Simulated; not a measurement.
# AlGaAs2: an energy map of one atom

The task, for AlGaAs2: map the energy of atom 1 (Al) over a plane.

Method: DFT PBEsol, scalar-relativistic, plane waves, PAW.

### Step 1. The system as given

The structure is trigonal, space group R3m (No. 160). Conventional cell: a = 4.011 Å, b = 4.011 Å, c = 19.638 Å, α = 90.00°, β = 90.00°, γ = 120.00°. Al (site symmetry 3m) is surrounded by 4 As at 2.45 to 2.46 Å. Ga (site symmetry 3m) is surrounded by 4 As at 2.46 Å. Around As (site symmetry 3m) lie 1 Al at 2.46 Å and 3 Ga at 2.46 Å. Around As (site symmetry 3m) lie 3 Al at 2.45 Å and 1 Ga at 2.46 Å.

As a file:

```cif
data_structure
_symmetry_space_group_name_H-M 'P 1'
_symmetry_Int_Tables_number 1
_cell_length_a 6.9435
_cell_length_b 6.9435
_cell_length_c 6.9435
_cell_angle_alpha 33.579
_cell_angle_beta 33.579
_cell_angle_gamma 33.579
_cell_volume 91.22
loop_
_atom_site_label
_atom_site_type_symbol
_atom_site_fract_x
_atom_site_fract_y
_atom_site_fract_z
_atom_site_occupancy
Al1 Al 0.99976 0.99976 0.99976 1
Ga1 Ga 0.50013 0.50013 0.50013 1
As1 As 0.12484 0.12484 0.12484 1
As2 As 0.62527 0.62527 0.62527 1
```

It goes back to an entry of the Materials Project, which need not be the stable form.

No relaxation comes first: the listed cell is the starting point.

### Step 2. Setting up an energy map of one atom

Atom 1 (Al) is moved by p along (0.000, 1.000, 0.000) and q along (0.000, 0.000, 1.000) (Å), all else fixed; its images in the other cells move with it. Points alike by symmetry are run once.

### Step 3. Point p = -0.200, q = -0.200

File input.yaml:

```yaml
crystal:
  lattice:
    - [2.0056614335, 1.1579691685, 6.5458783057]
    - [-2.0056614335, 1.1579691685, 6.5458783057]
    - [0.0, -2.3159383371, 6.5458783057]
  atoms:
    - { symbol: Al, position: [0.9607883258, 0.9607883258, 1.0471464109] }
    - { symbol: Ga, position: [0.50012895, 0.50012895, 0.50012895] }
    - { symbol: As, position: [0.12484424, 0.12484424, 0.12484424] }
    - { symbol: As, position: [0.62526893, 0.62526893, 0.62526893] }
basis:
  ecutwfc: 420
kpoints:
  mp_grid: { grid: [12, 12, 12] }
hamiltonian:
  xc: pbesol
scf:
  occupations: { method: gaussian, width: 0.05 }
output:
  forces: true
  stress: true
  eigenvalues: true
  write_density: true
  write_potential: true
  elf: true
  volumetric_format: npy
```

Launch:

```bash
$ dft run input.yaml --threads 1 --pin off --max-ram 2560MiB --backend cpu --events-out ev --progress --plain --runs-dir out
```

Standard output:

```text
Warning: RAYON_NUM_THREADS=1 ignored (pool sized by the plan → 1); use --threads N
basis.fft_grid_basis auto: the FFT boxes are laid along the combinations [[1, -1, 0], [0, 1, 0], [0, -1, 1]] of the cell's own vectors, 4.011, 6.943 and 4.011 Å long. The dense box has 27×48×27 points. Along the cell's own vectors, as sized, it would have 48×48×48, 3.16 times as many. Of the 2 symmetry operations that the crystal satisfies within crystal.symmetry.tolerance (time reversal apart; of a slab, those that keep its plane) the dense box along the cell's own vectors carries 2, and the one as laid loses 1 of those. basis.fft_grid_basis: typed keeps the cell's own vectors: state it where this run's energies or levels are differenced outside the engine with another run's, or held beside a run that keeps those vectors. Those combinations have planes normal to reciprocal vector 3, as the cell's own vectors have. Each planar average written beside output.write_density, output.write_potential has a row for each plane of the box: 27. The volumetric files lie along those combinations, not along the cell's own vectors: a cube or XSF file states them, and fields.json those of NumPy files.
Engine: dft, x86_64-unknown-linux-gnu
Pseudopotentials: kind: paw
Pseudopotential: Al, paw, valence charge 3, recommended cutoff 420 eV (normal), Al.paw
Pseudopotential: Ga, paw, valence charge 13, recommended cutoff 420 eV (normal), Ga.paw
Pseudopotential: As, paw, valence charge 15, recommended cutoff 420 eV (normal), As.paw
Functional definition: PBEsol
  exchange = pbesol_x
  correlation = pbesol_c
Crystal: 4 atoms, lattice volume = 91.217 Å³
Basis set: ecut = 420 eV, 1779 PW (Γ), FFT grids on a1−a2, a2, −a2+a3, exchange–correlation on 54×96×54 points (8 copies of the dense FFT grid, shifted against one another)
Bands: 28, of which v1, the nominal top of the filled ones, is band 23 counted from 1 (22 counted from 0)
Symmetry: 2 space group operations
Space group: Cm (ITA 8), of the structure as read, at distance tolerance 4.5e-5 Å
k-points: 476 of 1728 (time reversal used)
Non-local potential: Al, projectors of the file, l = 0: 2, l = 1: 2, l = 2: 1
Non-local potential: Ga, projectors of the file, l = 0: 2, l = 1: 2, l = 2: 3, l = 3: 1
Non-local potential: As, projectors of the file, l = 0: 2, l = 1: 2, l = 2: 3, l = 3: 1
PAW form: soft (Blöchl's): semilocal exchange-correlation on the pseudo side does not see the compensation charge
PAW frozen core: Al, regenerated for the run's functional, and the local potential with it (the file was generated under x = pbe(κ = 0.804, μ = 0.2195149727645171), c = pbe(β = 0.06672455060314922))
PAW frozen core: Ga, regenerated for the run's functional, and the local potential with it (the file was generated under x = pbe(κ = 0.804, μ = 0.2195149727645171), c = pbe(β = 0.06672455060314922))
PAW frozen core: As, regenerated for the run's functional, and the local potential with it (the file was generated under x = pbe(κ = 0.804, μ = 0.2195149727645171), c = pbe(β = 0.06672455060314922))
PAW one-centre angular grid: Al, 110 points (default); XC on 64 Gauss nodes
PAW one-centre angular grid: Ga, 590 points (default); XC on 64 Gauss nodes
PAW one-centre angular grid: As, 590 points (default); XC on 64 Gauss nodes
Initial density: superposition of atomic densities (neutral atoms: chi_scale 0, normalization atom), corrected by the library's trained network
Initial wavefunctions: pseudopotential atomic-orbital guess
Functional: x = pbesol(κ = 0.804, μ = 0.12345679012345678), c = pbesol(β = 0.046)
SCF iter   1: F=—  HF=-13894.841708 eV  |F-HF|=—  |Δ(HF+E_count)|=         —  Δρ=3.00e-3  dr2=1.61e-2  ethr=1.77e-3  ⟨swp⟩=6.2  Hψ=58684  notcnv=0
preconditioner: auto → Resta (q_TF=auto, 2.434 Å⁻¹)  ε∞=3.6  [insulator: Δε(μ)=0.636 eV  Ē_g=12.388 eV  σ=0.050 eV  W_gap=1.00  n_scr=28 (ndim 8)  ℏωp=19.8 eV  f_vac=0.036  D(μ)=0.00/eV (n_scr^D=0)  ε∞_Penn≈3.6]
SCF iter   2: F=—  HF=-13894.836321 eV  |F-HF|=—  |Δ(HF+E_count)|=   5.39e-3  Δρ=1.64e-3  dr2=4.13e-3  ethr=3.50e-5  ⟨swp⟩=2.2  Hψ=25290  notcnv=0  defer=112
SCF iter   3: F=—  HF=-13894.835649 eV  |F-HF|=—  |Δ(HF+E_count)|=   6.72e-4  Δρ=5.56e-4  dr2=4.35e-4  ethr=8.97e-6  ⟨swp⟩=2.0  Hψ=18992  notcnv=0  defer=112
SCF iter   4: F=—  HF=-13894.835619 eV  |F-HF|=—  |Δ(HF+E_count)|=   2.97e-5  Δρ=2.33e-4  dr2=7.12e-5  ethr=9.46e-7  ⟨swp⟩=2.0  Hψ=19060  notcnv=0  defer=112
SCF iter   5: F=—  HF=-13894.835578 eV  |F-HF|=—  |Δ(HF+E_count)|=   4.08e-5  Δρ=1.09e-4  dr2=9.77e-6  ethr=1.55e-7  ⟨swp⟩=2.0  Hψ=19057  notcnv=0  defer=123
SCF iter   6: F=—  HF=-13894.835588 eV  |F-HF|=—  |Δ(HF+E_count)|=   9.97e-6  Δρ=2.07e-5  dr2=4.22e-7  ethr=2.12e-8  ⟨swp⟩=2.0  Hψ=19048  notcnv=0  defer=129
SCF iter   7: F=-13894.835589 eV  HF=-13894.835589 eV  |F-HF|=4.10e-8  |Δ(HF+E_count)|=   4.34e-7  Δρ=6.66e-6  dr2=3.15e-8  ethr=2.17e-10  ⟨swp⟩=12.2  Hψ=118961  notcnv=0
SCF 1 converged in 7 iterations: F = -13894.835589 eV  dr2 = 3.15e-8
  Residual-converged pass: ⟨swp⟩=1.0  Hψ=15240  notcnv=0  max |occ|·‖R‖ = 7.1e-9 eV (tolerance 1.0e-8 eV)  dr2=3.15e-8  dr2_onsite=2.74e-8  max |Δocc| = 1.9e-32
SCF converged after 7 iterations
Free energy (F): -13894.835589 eV
Harris-Foulkes:  -13894.835589 eV  (|F-HF|=4.10e-8)
Internal energy: -13894.835589 eV  (E = F + TS)
E sigma→0 (E₀):  -13894.835589 eV
Fermi energy:    7.707456 eV
--- Per-component energies (eV) ---
  E_band       = -594.278541
  E_kinetic    = 346.250707
  E_local      = -6410.061201  (includes V_loc(G=0)·N_el)
  E_nonlocal   = -899.804989
  E_hartree    = 3284.467148
  E_xc         = -265.242530
  E_vxc        = -245.760849  (∫ρ·V_xc dr)
  E_paw        = -5990.946112  (= ΣΔE_a)
  E_vpaw       = 46.168390  (= ΣTr[D̂ρ^β])
  E_aug_tail   = -0.000127  (compensation charges beyond the density's cutoff)
  E_ewald      = -3962.313458
  E_core_change = 2.814974  (= ΣΔE_core)
  E_smearing   = -0.000000  (= −TS)
  E_closure    = -0.000000  (closes the sum)
  Σ components = -13894.835589   (vs F -13894.835589, Δ=0.00e0)
--- Forces (eV/Å), atoms counted from 1 ---
  atom   1  Al     0.00000000     3.00927663     1.87722301
  atom   2  Ga    -0.00000000     0.04938723    -0.31537558
  atom   3  As    -0.00000000    -0.15127950    -0.73083949
  atom   4  As    -0.00000000    -2.90739028    -0.83103263
  max |Σ_I F_I| component: 2.47e-5 eV/Å
--- Stress (GPa, compression-positive) ---
       -1.253822       0.000000      -0.000000
        0.000000       6.770266       2.046665
       -0.000000       2.046645      -1.738235
  P = ⅓ Tr σ = 1.2594 GPa (12.594 kbar)
--- Band table (eV; the first three rows and the last of 476) ---
  k-point 0: bands = ["-27.8915", "-27.8729", "-27.8657", "-27.8533", "-27.8511", "-27.5992", "-27.5982", "-27.5740", "-27.5738", "-27.5704", "-7.3905", "-7.3219", "-7.3210", "-7.2652", "-7.2606", "-5.2888", "-3.6934", "1.2219", "5.3414", "6.1325", "7.0530", "7.2121", "7.3670", "8.0479", "8.5411", "10.6096", "10.9412", "11.3213"]
  k-point 1: bands = ["-27.8915", "-27.8729", "-27.8656", "-27.8534", "-27.8511", "-27.5992", "-27.5982", "-27.5740", "-27.5738", "-27.5704", "-7.3894", "-7.3252", "-7.3193", "-7.2661", "-7.2603", "-5.2216", "-3.6439", "1.2712", "4.8528", "6.0183", "6.1696", "7.0353", "7.2383", "8.8154", "9.0475", "10.8769", "10.8985", "11.4284"]
  k-point 2: bands = ["-27.8914", "-27.8729", "-27.8653", "-27.8534", "-27.8511", "-27.5992", "-27.5979", "-27.5740", "-27.5738", "-27.5703", "-7.3872", "-7.3329", "-7.3150", "-7.2683", "-7.2593", "-5.0250", "-3.5036", "1.3901", "3.9272", "4.9488", "5.7468", "6.6358", "6.9119", "9.4958", "9.8716", "10.6490", "11.4184", "11.6400"]
  k-point 475: bands = ["-27.8915", "-27.8729", "-27.8657", "-27.8534", "-27.8511", "-27.5992", "-27.5983", "-27.5740", "-27.5738", "-27.5704", "-7.3918", "-7.3220", "-7.3210", "-7.2652", "-7.2606", "-4.9179", "-4.3406", "3.1138", "3.9136", "5.4225", "6.2855", "6.8947", "6.9114", "8.5887", "9.0890", "10.8707", "11.8686", "11.9991"]
```

Wall time 51 s (1 thread of AMD EPYC 9R45 (Zen 5), shared host); peak memory 1.1 GiB.

The maps below are laid out on this run's own conventional cell (a, b, c = 6.948, 4.011, 6.943 Å).

Density in a lattice plane of the grid's cell (edges 6.95 and 6.94 Å, at 0.000 of the third edge), which holds Al and Ga and As.

Values in e/Å³, 12 rows by 12 columns:
```
 0.10  0.17  0.08  0.04  0.04  0.11  0.47  7.36 15.62  1.09  0.44  0.08
 0.14  0.10  0.05  0.03  0.04  0.15  0.83 14.99  7.12  0.59  0.25  0.13
 0.05  0.04  0.03  0.02  0.04  0.14  0.49  0.94  0.51  0.19  0.08  0.06
 0.03  0.03  0.04  0.03  0.05  0.14  0.37  0.44  0.21  0.07  0.03  0.02
 0.05  0.10  0.14  0.14  0.15  0.38  2.30  1.26  0.21  0.05  0.02  0.02
 0.18  0.45  0.81  0.49  0.38  2.31 42.56  2.31  0.19  0.05  0.03  0.05
 0.44  7.15 15.20  0.97  0.44  1.23  2.21  0.38  0.11  0.04  0.03  0.10
 0.83 15.54  7.28  0.50  0.21  0.21  0.18  0.11  0.05  0.02  0.03  0.14
 0.50  0.96  0.48  0.15  0.06  0.05  0.05  0.04  0.02  0.02  0.03  0.14
 0.30  0.32  0.15  0.05  0.02  0.02  0.03  0.03  0.03  0.03  0.05  0.14
 0.20  0.18  0.09  0.03  0.02  0.02  0.05  0.09  0.14  0.14  0.15  0.18
 0.07  0.14  0.09  0.04  0.03  0.05  0.16  0.46  0.86  0.55  0.38  0.09
```
Columns run along the first of these edges and rows up along the second, over one cell in 12 and 12 even steps from the bottom left corner. Atoms in the plane (fractional): Al at (0.96, 0.97), Ga at (0.50, 0.50), As at (0.12, 0.37), As at (0.63, 0.88).

ELF in the same plane.

Ten even steps from ' ' (0.01) to '@' (0.90):
```
    ----::..        --**####**==--**%%@@@@==  ::
..--==--..        ..==**##++::....++%%@@@@==    
--==--::          ::++****==....::**%%@@%%==....
--::..            ::++****++====++######**--::::
..                ..==**############**==::......
                  ..--**##%%%%##**++--..        
          ....  ..::--============::..          
  ..::--------------::::::..::::::::..          
::==++**********++--::..    ..::::::..        ..
++**********####++--..  ::  ..::::::        ..--
****++==--++##%%**--..    ..::::::..        ::++
**++::::..==##%%**--::::::::::::::        ..--++
**==..::::++####++--::::::::::::..        ..==**
**++====**####**==::::::::::..            ::==**
##%%########++--........                  ::++##
@@@@@@%%##++--..                          ::++%%
@@@@@@%%++::..                    ........::++%%
%%%%##++--..              ..::--========--==++##
..::----::..          ..--==********######++::..
..  ..--::..        ..--**####****##%%@@@@++  ..
```
Columns run along the first of these edges and rows up along the second, over one cell in 24 and 20 even steps from the bottom left corner. Atoms in the plane (fractional): Al at (0.96, 0.97), Ga at (0.50, 0.50), As at (0.12, 0.37), As at (0.63, 0.88).

Both are smooth fields of the valence electrons: close to the nuclei they are not physical.

Maxima of ELF outside the ion cores: 0.92 on the Al–As line, 1.1 Å from Al; 0.77 on the As–Ga line, 1.1 Å from As.

### Step 4. At p = -0.200, q = 0.000

input.yaml, as its differences from that of step 3:

```diff
@@ -6,3 +6,3 @@
   atoms:
-    - { symbol: Al, position: [0.9607883258, 0.9607883258, 1.0471464109] }
+    - { symbol: Al, position: [0.9709728516, 0.9709728516, 1.0573309367] }
     - { symbol: Ga, position: [0.50012895, 0.50012895, 0.50012895] }
@@ -22,5 +22 @@
   eigenvalues: true
-  write_density: true
-  write_potential: true
-  elf: true
-  volumetric_format: npy
```

Launch:

```bash
$ dft run input.yaml --threads 1 --pin off --max-ram 2560MiB --backend cpu --events-out ev --progress --plain --runs-dir out
```

Standard output (excerpt; [...] marks lines left out):

```text
Warning: RAYON_NUM_THREADS=1 ignored (pool sized by the plan → 1); use --threads N
[...]
[... 5 set-up lines as earlier in the session ...]
[...]
Crystal: 4 atoms, lattice volume = 91.217 Å³
[...]
  atom   1  Al     0.00000000     2.30532011     0.33283032
  atom   2  Ga     0.00000000     0.05440102     0.01077464
  atom   3  As    -0.00000000    -0.11877636    -0.01130767
  atom   4  As    -0.00000000    -2.24095199    -0.33230824
[...]
--- Stress (GPa, compression-positive) ---
       -1.999765       0.000000       0.000000
        0.000000       3.569607       2.218907
        0.000000       2.218916       0.126822
  P = ⅓ Tr σ = 0.5656 GPa (5.656 kbar)
--- Band table (eV; the first three rows and the last of 476) ---
[... band rows left out ...]
[...]
```

Run time: 43 s. Hardware: 1 thread of AMD EPYC 9R45 (Zen 5), shared host; peak memory 1.1 GiB.

### Step 5. Point p = -0.200, q = 0.200

input.yaml, as its differences from that of step 4:

```diff
@@ -6,3 +6,3 @@
   atoms:
-    - { symbol: Al, position: [0.9709728516, 0.9709728516, 1.0573309367] }
+    - { symbol: Al, position: [0.9811573775, 0.9811573775, 1.0675154626] }
     - { symbol: Ga, position: [0.50012895, 0.50012895, 0.50012895] }
@@ -22 +22,5 @@
   eigenvalues: true
+  write_density: true
+  write_potential: true
+  elf: true
+  volumetric_format: npy
```

Launch:

```bash
$ dft run input.yaml --threads 1 --pin off --max-ram 2560MiB --backend cpu --events-out ev --progress --plain --runs-dir out
```

Standard output (excerpt; [...] marks lines left out):

```text
[...]
SCF converged after 7 iterations
Free energy (F): -13894.879013 eV
[...]
E sigma→0 (E₀):  -13894.878999 eV
Entropy (-TS):   -0.000028 eV (-0.007 meV/atom)
Fermi energy:    7.625193 eV
[...]
--- Forces (eV/Å), atoms counted from 1 ---
  atom   1  Al    -0.00000000     1.52748498    -2.56744184
  atom   2  Ga     0.00000000     0.05604805     0.36320445
  atom   3  As     0.00000000     0.02805109     1.70370163
  atom   4  As    -0.00000000    -1.61158981     0.50051202
[...]
--- Stress (GPa, compression-positive) ---
       -2.481425       0.000000       0.000000
        0.000000       0.861454       2.339066
        0.000000       2.339066       4.901366
  P = ⅓ Tr σ = 1.0938 GPa (10.938 kbar)
--- Band table (eV; the first three rows and the last of 476) ---
[...]
```

It took 53 s on 1 thread of AMD EPYC 9R45 (Zen 5), shared host; peak memory 1.1 GiB.

Axes a, b and c in the maps are those of this run's conventional cell (a, b, c = 6.948, 4.011, 6.943 Å).

Density in a lattice plane of the grid's cell (edges 6.95 and 6.94 Å, at 0.000 of the third edge), which holds Al and Ga and As.

Ten even steps from '0' (0.02 e/Å³) to '9' (42.56 e/Å³):
```
000000000000000110000000
000000000000002541000000
000000000000014520000000
000000000000001100000000
000000000000000000000000
000000000000000000000000
000000000000000000000000
000000000000000000000000
000000000001320000000000
000000000005950000000000
000110000002310000000000
002541000000000000000000
014520000000000000000000
001100000000000000000000
000000000000000000000000
000000000000000000000000
000000000000000000000000
000000000000000000000000
000000000000000000000000
000000000000000000000000
```
Columns run along the first of these edges and rows up along the second, over one cell in 24 and 20 even steps from the bottom left corner. Atoms in the plane (fractional): Al at (0.98, 0.03), Ga at (0.50, 0.50), As at (0.12, 0.37), As at (0.63, 0.88).

ELF in the same plane.

Values, 12 rows by 12 columns:
```
0.27 0.41 0.18 0.05 0.04 0.40 0.67 0.32 0.17 0.73 0.89 0.24
0.25 0.17 0.07 0.02 0.06 0.50 0.63 0.18 0.32 0.69 0.62 0.24
0.06 0.04 0.02 0.01 0.05 0.44 0.67 0.69 0.67 0.52 0.15 0.06
0.02 0.03 0.04 0.04 0.07 0.36 0.53 0.54 0.49 0.17 0.02 0.01
0.10 0.32 0.47 0.44 0.34 0.25 0.13 0.20 0.24 0.10 0.01 0.02
0.53 0.65 0.63 0.69 0.53 0.13 0.28 0.14 0.25 0.08 0.02 0.10
0.62 0.32 0.19 0.71 0.54 0.19 0.13 0.26 0.23 0.05 0.03 0.31
0.59 0.19 0.33 0.68 0.48 0.24 0.25 0.22 0.08 0.02 0.05 0.42
0.75 0.76 0.71 0.53 0.16 0.10 0.09 0.05 0.02 0.02 0.07 0.50
0.90 0.90 0.63 0.15 0.03 0.02 0.03 0.05 0.06 0.07 0.15 0.55
0.00 0.13 0.26 0.08 0.02 0.05 0.18 0.38 0.43 0.48 0.58 0.12
0.06 0.26 0.28 0.08 0.04 0.17 0.61 0.64 0.58 0.72 0.90 0.02
```
Columns run along the first of these edges and rows up along the second, over one cell in 12 and 12 even steps from the bottom left corner. Atoms in the plane (fractional): Al at (0.98, 0.03), Ga at (0.50, 0.50), As at (0.12, 0.37), As at (0.63, 0.88).

Both are smooth fields of the valence electrons: close to the nuclei they are not physical.

Outside the cores ELF peaks at 0.92 on the Al–As line, 0.9 Å from Al; 0.77 on the As–Ga line, 1.1 Å from As.

(Part 1 of 3 ends here.)
